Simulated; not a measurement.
# SrO: a listed cell, distorted in several ways

Aim: see how energy, forces, stress and gap of SrO answer to random distortions, swapped elements. Nothing is relaxed unless a step says so.

Program: an electronic-structure code. Level of theory: DFT PBE, scalar-relativistic, plane waves, PAW. These are calculated values, not measurements.

1 further run of the same task is left out (set aside as unsound or not needed).

**1. Starting point**

Symmetry: Fm-3m, No. 225, cubic system. The conventional cell has a = 5.140 Å, b = 5.140 Å, c = 5.140 Å, α = 90.00°, β = 90.00°, γ = 90.00°. Sr (site symmetry m-3m) has 6 O at 2.57 Å as nearest neighbours. O (site symmetry m-3m) is surrounded by 6 Sr at 2.57 Å.

Coordinates:

```cif
data_structure
_symmetry_space_group_name_H-M 'P 1'
_symmetry_Int_Tables_number 1
_cell_length_a 3.6342
_cell_length_b 3.6342
_cell_length_c 3.6342
_cell_angle_alpha 60.000
_cell_angle_beta 60.000
_cell_angle_gamma 60.000
_cell_volume 33.94
loop_
_atom_site_label
_atom_site_type_symbol
_atom_site_fract_x
_atom_site_fract_y
_atom_site_fract_z
_atom_site_occupancy
Sr1 Sr 0.00000 0.00000 0.00000 1
O1 O 0.50000 0.50000 0.50000 1
```

The structure comes from the Crystallography Open Database.

**2. Substitution of an element, cell strained: Sr → Ba, first probe**

The change: Ba takes all sites of Sr, and lengths are scaled by 1.046 as a first guess of the size; strain xx, yy, zz, yz, xz, xy = -3.5, -3.5, -3.5, +0.0, +0.0, +0.0 %.

input.yaml

```yaml
crystal:
  lattice:
    - [0.0, 2.594975474, 2.594975474]
    - [2.594975474, 0.0, 2.594975474]
    - [2.594975474, 2.594975474, 0.0]
  atoms:
    - { symbol: Ba, position: [0.0, 0.0, 0.0] }
    - { symbol: O, position: [0.5, 0.5, 0.5] }
basis:
  ecutwfc: 420
kpoints:
  mp_grid: { grid: [6, 6, 6] }
hamiltonian:
  xc: pbe
scf:
  occupations: { method: gaussian, width: 0.1 }
output:
  forces: true
  stress: true
  eigenvalues: true
```

On the command line:

```console
dft run input.yaml --threads 1 --pin off --max-ram 1331MiB --backend cpu --events-out ev --progress --plain --runs-dir out
```

Standard output:

```text
Warning: RAYON_NUM_THREADS=1 ignored (pool sized by the plan → 1); use --threads N
Engine: dft, aarch64-unknown-linux-gnu
Pseudopotentials: kind: paw
Pseudopotential: Ba, paw, valence charge 10, recommended cutoff 420 eV (normal), Ba.paw
Pseudopotential: O, paw, valence charge 6, recommended cutoff 420 eV (normal), O.paw
Functional definition: PBE
  parameter kappa = 0.804
  parameter beta = 0.06672455060314922
  exchange = pbe_x(kappa = kappa, mu = beta*pi^2/3)
  correlation = pbe_c(beta = beta)
Crystal: 2 atoms, lattice volume = 34.949 Å³
Basis set: ecut = 420 eV, 701 PW (Γ), exchange–correlation on 50×50×50 points (8 copies of the dense FFT grid, shifted against one another)
Bands: 12, of which v1, the nominal top of the filled ones, is band 8 counted from 1 (7 counted from 0)
Symmetry: 48 space group operations
Space group: Fm-3m (ITA 225), of the structure as read, at distance tolerance 3.3e-5 Å
k-points: 16 of 216
Non-local potential: Ba, projectors of the file, l = 0: 3, l = 1: 2, l = 2: 2, l = 3: 2
Non-local potential: O, projectors of the file, l = 0: 2, l = 1: 2, l = 2: 1
PAW form: soft (Blöchl's): semilocal exchange-correlation on the pseudo side does not see the compensation charge
PAW one-centre angular grid: Ba, 194 points (default); XC on 64 Gauss nodes
PAW one-centre angular grid: O, 110 points (default); XC on 64 Gauss nodes
Initial density: superposition of atomic densities (neutral atoms: chi_scale 0, normalization atom), corrected by the library's trained network
Initial wavefunctions: pseudopotential atomic-orbital guess
Functional: x = pbe(κ = 0.804, μ = 0.2195149727645171), c = pbe(β = 0.06672455060314922)
SCF iter   1: F=—  HF=-6519.031151 eV  |F-HF|=—  |Δ(HF+E_count)|=         —  Δρ=2.06e-3  dr2=1.33e-3  ethr=1.77e-3  ⟨swp⟩=7.6  Hψ=1534  notcnv=0
preconditioner: auto → none  [insulator: Δε(μ)=1.174 eV  Ē_g=13.986 eV  σ=0.100 eV  W_gap=1.00  n_scr=8 (ndim 8)  ℏωp=23.5 eV  f_vac=0.000  D(μ)=0.00/eV (n_scr^D=0)  ε∞_Penn≈3.8]
SCF iter   2: F=—  HF=-6519.031239 eV  |F-HF|=—  |Δ(HF+E_count)|=   8.84e-5  Δρ=6.09e-4  dr2=1.06e-4  ethr=8.32e-6  ⟨swp⟩=2.4  Hψ=415  notcnv=0
SCF iter   3: F=—  HF=-6519.031288 eV  |F-HF|=—  |Δ(HF+E_count)|=   4.92e-5  Δρ=2.28e-4  dr2=1.16e-5  ethr=6.65e-7  ⟨swp⟩=2.6  Hψ=279  notcnv=0
SCF iter   4: F=—  HF=-6519.031313 eV  |F-HF|=—  |Δ(HF+E_count)|=   2.53e-5  Δρ=6.48e-5  dr2=1.34e-6  ethr=7.27e-8  ⟨swp⟩=2.2  Hψ=292  notcnv=0
iter 5 did not close the SCF: its close was put off for the readings that it lacked (scf_convergence_deferred on its scf_iter line)
SCF iter   5: F=-6519.031314 eV  HF=-6519.031314 eV  |F-HF|=1.12e-9  |Δ(HF+E_count)|=   1.03e-6  Δρ=4.78e-6  dr2=5.63e-9  ethr=8.37e-9  ⟨swp⟩=2.1  Hψ=285  notcnv=0
SCF iter   6: F=-6519.031314 eV  HF=-6519.031314 eV  |F-HF|=1.17e-10  |Δ(HF+E_count)|=   4.48e-9  Δρ=5.99e-7  dr2=6.69e-11  ethr=3.52e-11  ⟨swp⟩=2.5  Hψ=640  notcnv=0
SCF 1 converged in 6 iterations: F = -6519.031314 eV  dr2 = 6.69e-11
SCF converged after 6 iterations
Free energy (F): -6519.031314 eV
Harris-Foulkes:  -6519.031314 eV  (|F-HF|=1.17e-10)
Internal energy: -6519.031314 eV  (E = F + TS)
E sigma→0 (E₀):  -6519.031314 eV
Fermi energy:    12.236787 eV
--- Per-component energies (eV) ---
  E_band       = 27.661420
  E_kinetic    = 352.981491
  E_local      = -478.131665  (includes V_loc(G=0)·N_el)
  E_nonlocal   = 106.079148
  E_hartree    = 177.216615
  E_xc         = -246.451296
  E_vxc        = -235.889640  (∫ρ·V_xc dr)
  E_paw        = -5384.303368  (= ΣΔE_a)
  E_vpaw       = -71.813646  (= ΣTr[D̂ρ^β])
  E_aug_tail   = 0.002381  (compensation charges beyond the density's cutoff)
  E_ewald      = -1046.424620
  E_smearing   = -0.000000  (= −TS)
  E_closure    = -0.000000  (closes the sum)
  Σ components = -6519.031314   (vs F -6519.031314, Δ=0.00e0)
--- Forces (eV/Å), atoms counted from 1 ---
  atom   1  Ba    -0.00000000     0.00000000    -0.00000000
  atom   2  O      0.00000000    -0.00000000    -0.00000000
  max |Σ_I F_I| component: 3.71e-29 eV/Å
--- Stress (GPa, compression-positive) ---
       24.127063       0.000000       0.000000
        0.000000      24.127063      -0.000000
        0.000000      -0.000000      24.127063
  P = ⅓ Tr σ = 24.1271 GPa (241.271 kbar)
--- Band table (eV; the first three rows and the last of 16) ---
  k-point 0: bands = ["-14.4721", "-4.0223", "1.5464", "1.5464", "1.5464", "10.5035", "10.5035", "10.5035", "16.1076", "16.1076", "16.1076", "16.1339"]
  k-point 1: bands = ["-14.3367", "-4.3747", "1.4685", "1.5059", "1.5059", "9.9573", "10.0831", "10.0831", "15.6867", "16.6639", "16.6639", "17.4043"]
  k-point 2: bands = ["-14.0426", "-5.0871", "1.3259", "1.4295", "1.4295", "9.1188", "9.3807", "9.3807", "16.0295", "18.0963", "18.0963", "19.3106"]
  k-point 15: bands = ["-13.7238", "-4.8130", "-0.6520", "0.0828", "1.2457", "9.7486", "11.1176", "11.4501", "14.3434", "17.7866", "19.2056", "21.2057"]
```

Wall time 0.69 s (1 thread of an Arm CPU, shared host); peak memory 0.27 GiB.

**3. Substitution of an element, cell strained: Sr → Ba**

Edit input.yaml of step 2 so:

```diff
@@ -11,3 +11,3 @@
 kpoints:
-  mp_grid: { grid: [6, 6, 6] }
+  mp_grid: { grid: [10, 10, 10] }
 hamiltonian:
@@ -15,3 +15,3 @@
 scf:
-  occupations: { method: gaussian, width: 0.1 }
+  occupations: { method: gaussian, width: 0.02 }
 output:
@@ -20 +20,5 @@
   eigenvalues: true
+  write_density: true
+  write_potential: true
+  elf: true
+  volumetric_format: npy
```

On the command line:

```console
dft run input.yaml --threads 1 --pin off --max-ram 1331MiB --backend cpu --events-out ev --progress --plain --runs-dir out
```

Standard output:

```text
Warning: RAYON_NUM_THREADS=1 ignored (pool sized by the plan → 1); use --threads N
[... 9 set-up lines as earlier in the session ...]
Crystal: 2 atoms, lattice volume = 34.949 Å³
Basis set: ecut = 420 eV, 701 PW (Γ), exchange–correlation on 50×50×50 points (8 copies of the dense FFT grid, shifted against one another)
Bands: 12, of which v1, the nominal top of the filled ones, is band 8 counted from 1 (7 counted from 0)
[... 2 set-up lines as earlier in the session ...]
k-points: 47 of 1000
[... 8 set-up lines as earlier in the session ...]
SCF iter   1: F=—  HF=-6519.031175 eV  |F-HF|=—  |Δ(HF+E_count)|=         —  Δρ=2.06e-3  dr2=1.33e-3  ethr=1.77e-3  ⟨swp⟩=8.3  Hψ=4742  notcnv=0
preconditioner: auto → none  [insulator: Δε(μ)=1.174 eV  Ē_g=13.988 eV  σ=0.020 eV  W_gap=1.00  n_scr=8 (ndim 8)  ℏωp=23.5 eV  f_vac=0.000  D(μ)=0.00/eV (n_scr^D=0)  ε∞_Penn≈3.8]
SCF iter   2: F=—  HF=-6519.031273 eV  |F-HF|=—  |Δ(HF+E_count)|=   9.81e-5  Δρ=6.24e-4  dr2=1.14e-4  ethr=8.31e-6  ⟨swp⟩=2.3  Hψ=1331  notcnv=0
SCF iter   3: F=—  HF=-6519.031320 eV  |F-HF|=—  |Δ(HF+E_count)|=   4.71e-5  Δρ=2.29e-4  dr2=1.16e-5  ethr=7.12e-7  ⟨swp⟩=2.6  Hψ=980  notcnv=0
SCF iter   4: F=—  HF=-6519.031345 eV  |F-HF|=—  |Δ(HF+E_count)|=   2.48e-5  Δρ=6.73e-5  dr2=1.45e-6  ethr=7.27e-8  ⟨swp⟩=2.3  Hψ=901  notcnv=0
iter 5 did not close the SCF: its close was put off for the readings that it lacked (scf_convergence_deferred on its scf_iter line)
SCF iter   5: F=-6519.031346 eV  HF=-6519.031346 eV  |F-HF|=2.75e-9  |Δ(HF+E_count)|=   1.03e-6  Δρ=4.35e-6  dr2=4.11e-9  ethr=9.06e-9  ⟨swp⟩=2.2  Hψ=842  notcnv=0
SCF iter   6: F=-6519.031346 eV  HF=-6519.031346 eV  |F-HF|=8.55e-11  |Δ(HF+E_count)|=   5.06e-9  Δρ=5.66e-7  dr2=6.38e-11  ethr=2.57e-11  ⟨swp⟩=5.4  Hψ=3111  notcnv=0
SCF 1 converged in 6 iterations: F = -6519.031346 eV  dr2 = 6.38e-11
SCF converged after 6 iterations
Free energy (F): -6519.031346 eV
Harris-Foulkes:  -6519.031346 eV  (|F-HF|=8.55e-11)
Internal energy: -6519.031346 eV  (E = F + TS)
E sigma→0 (E₀):  -6519.031346 eV
Fermi energy:    12.236584 eV
--- Per-component energies (eV) ---
  E_band       = 27.658752
  E_kinetic    = 352.981748
  E_local      = -478.128635  (includes V_loc(G=0)·N_el)
  E_nonlocal   = 106.077899
  E_hartree    = 177.214027
  E_xc         = -246.451372
  E_vxc        = -235.889760  (∫ρ·V_xc dr)
  E_paw        = -5384.302773  (= ΣΔE_a)
  E_vpaw       = -71.813059  (= ΣTr[D̂ρ^β])
  E_aug_tail   = 0.002381  (compensation charges beyond the density's cutoff)
  E_ewald      = -1046.424620
  E_smearing   = -0.000000  (= −TS)
  E_closure    = 0.000000  (closes the sum)
  Σ components = -6519.031346   (vs F -6519.031346, Δ=0.00e0)
--- Forces (eV/Å), atoms counted from 1 ---
  atom   1  Ba    -0.00000000     0.00000000    -0.00000000
  atom   2  O      0.00000000    -0.00000000     0.00000000
  max |Σ_I F_I| component: 3.81e-29 eV/Å
--- Stress (GPa, compression-positive) ---
       24.123529       0.000000       0.000000
       -0.000000      24.123529      -0.000000
        0.000000      -0.000000      24.123529
  P = ⅓ Tr σ = 24.1235 GPa (241.235 kbar)
--- Band table (eV; the first three rows and the last of 47) ---
  k-point 0: bands = ["-14.4721", "-4.0227", "1.5464", "1.5464", "1.5464", "10.5031", "10.5031", "10.5031", "16.1076", "16.1076", "16.1076", "16.1337"]
  k-point 1: bands = ["-14.4212", "-4.1571", "1.5161", "1.5308", "1.5308", "10.2777", "10.3355", "10.3355", "15.8582", "16.3122", "16.3122", "16.6360"]
  k-point 2: bands = ["-14.2831", "-4.5102", "1.4399", "1.4909", "1.4909", "9.7779", "9.9365", "9.9365", "15.6633", "16.8966", "16.8966", "17.8545"]
  k-point 46: bands = ["-13.7209", "-4.8633", "-0.5225", "-0.0696", "1.4046", "9.4916", "11.1683", "11.3766", "14.9309", "17.0245", "19.3106", "21.2544"]
```

Run time: 1.8 s. Hardware: 1 thread of an Arm CPU, shared host; peak memory 0.3 GiB.

Axes a, b and c in the maps are those of this run's conventional cell (a, b, c = 5.190, 5.190, 5.190 Å).

Density in a lattice plane of the grid's cell (edges 5.19 and 5.19 Å, at 0.000 of the third edge), which holds Ba and O.

Ten even steps from '0' (0.07 e/Å³) to '9' (7.29 e/Å³):
```
001110000147874100001110
111100000013331000000111
111000000000100000000011
000000000000000000000000
000000000000000000000000
000000000000000000000000
100000000011111000000000
331000000111111100000013
874100001110001110000147
995200001110001110000259
874100001110001110000147
331000000111111100000013
100000000011111000000000
000000000000000000000000
000000000000000000000000
000000000000000000000000
111000000000100000000011
111100000013331000000111
001110000147874100001110
001110000259995200001110
```
Columns run along the first of these edges and rows up along the second, over one cell in 24 and 20 even steps from the bottom left corner. Atoms in the plane (fractional): Ba at (0.00, 0.00), Ba at (0.50, 0.50), O at (0.00, 0.50), O at (0.50, 0.00).

ELF in the same plane.

Values, 12 rows by 12 columns:
```
0.27 0.71 0.80 0.20 0.52 0.82 0.75 0.82 0.52 0.20 0.80 0.70
0.81 0.80 0.55 0.10 0.25 0.52 0.59 0.52 0.25 0.10 0.55 0.80
0.25 0.20 0.10 0.03 0.10 0.20 0.25 0.20 0.10 0.03 0.10 0.20
0.59 0.52 0.25 0.10 0.55 0.80 0.81 0.80 0.55 0.10 0.25 0.52
0.75 0.82 0.52 0.20 0.80 0.71 0.27 0.70 0.80 0.20 0.52 0.82
0.24 0.75 0.59 0.25 0.81 0.27 0.04 0.27 0.81 0.25 0.59 0.75
0.75 0.82 0.52 0.20 0.80 0.70 0.27 0.71 0.80 0.20 0.52 0.82
0.59 0.52 0.25 0.10 0.55 0.80 0.81 0.80 0.55 0.10 0.25 0.52
0.25 0.20 0.10 0.03 0.10 0.20 0.25 0.20 0.10 0.03 0.10 0.20
0.81 0.80 0.55 0.10 0.25 0.52 0.59 0.52 0.25 0.10 0.55 0.80
0.27 0.70 0.80 0.20 0.52 0.82 0.75 0.82 0.52 0.20 0.80 0.71
0.04 0.27 0.81 0.25 0.59 0.75 0.24 0.75 0.59 0.25 0.81 0.27
```
Columns run along the first of these edges and rows up along the second, over one cell in 12 and 12 even steps from the bottom left corner. Atoms in the plane (fractional): Ba at (0.00, 0.00), Ba at (0.50, 0.50), O at (0.00, 0.50), O at (0.50, 0.00).

Both are smooth fields of the valence electrons: close to the nuclei they are not physical.

Maxima of ELF outside the ion cores: 0.83 in the shell around O, 0.6 Å from O.

(Part 1 of 2 ends here.)
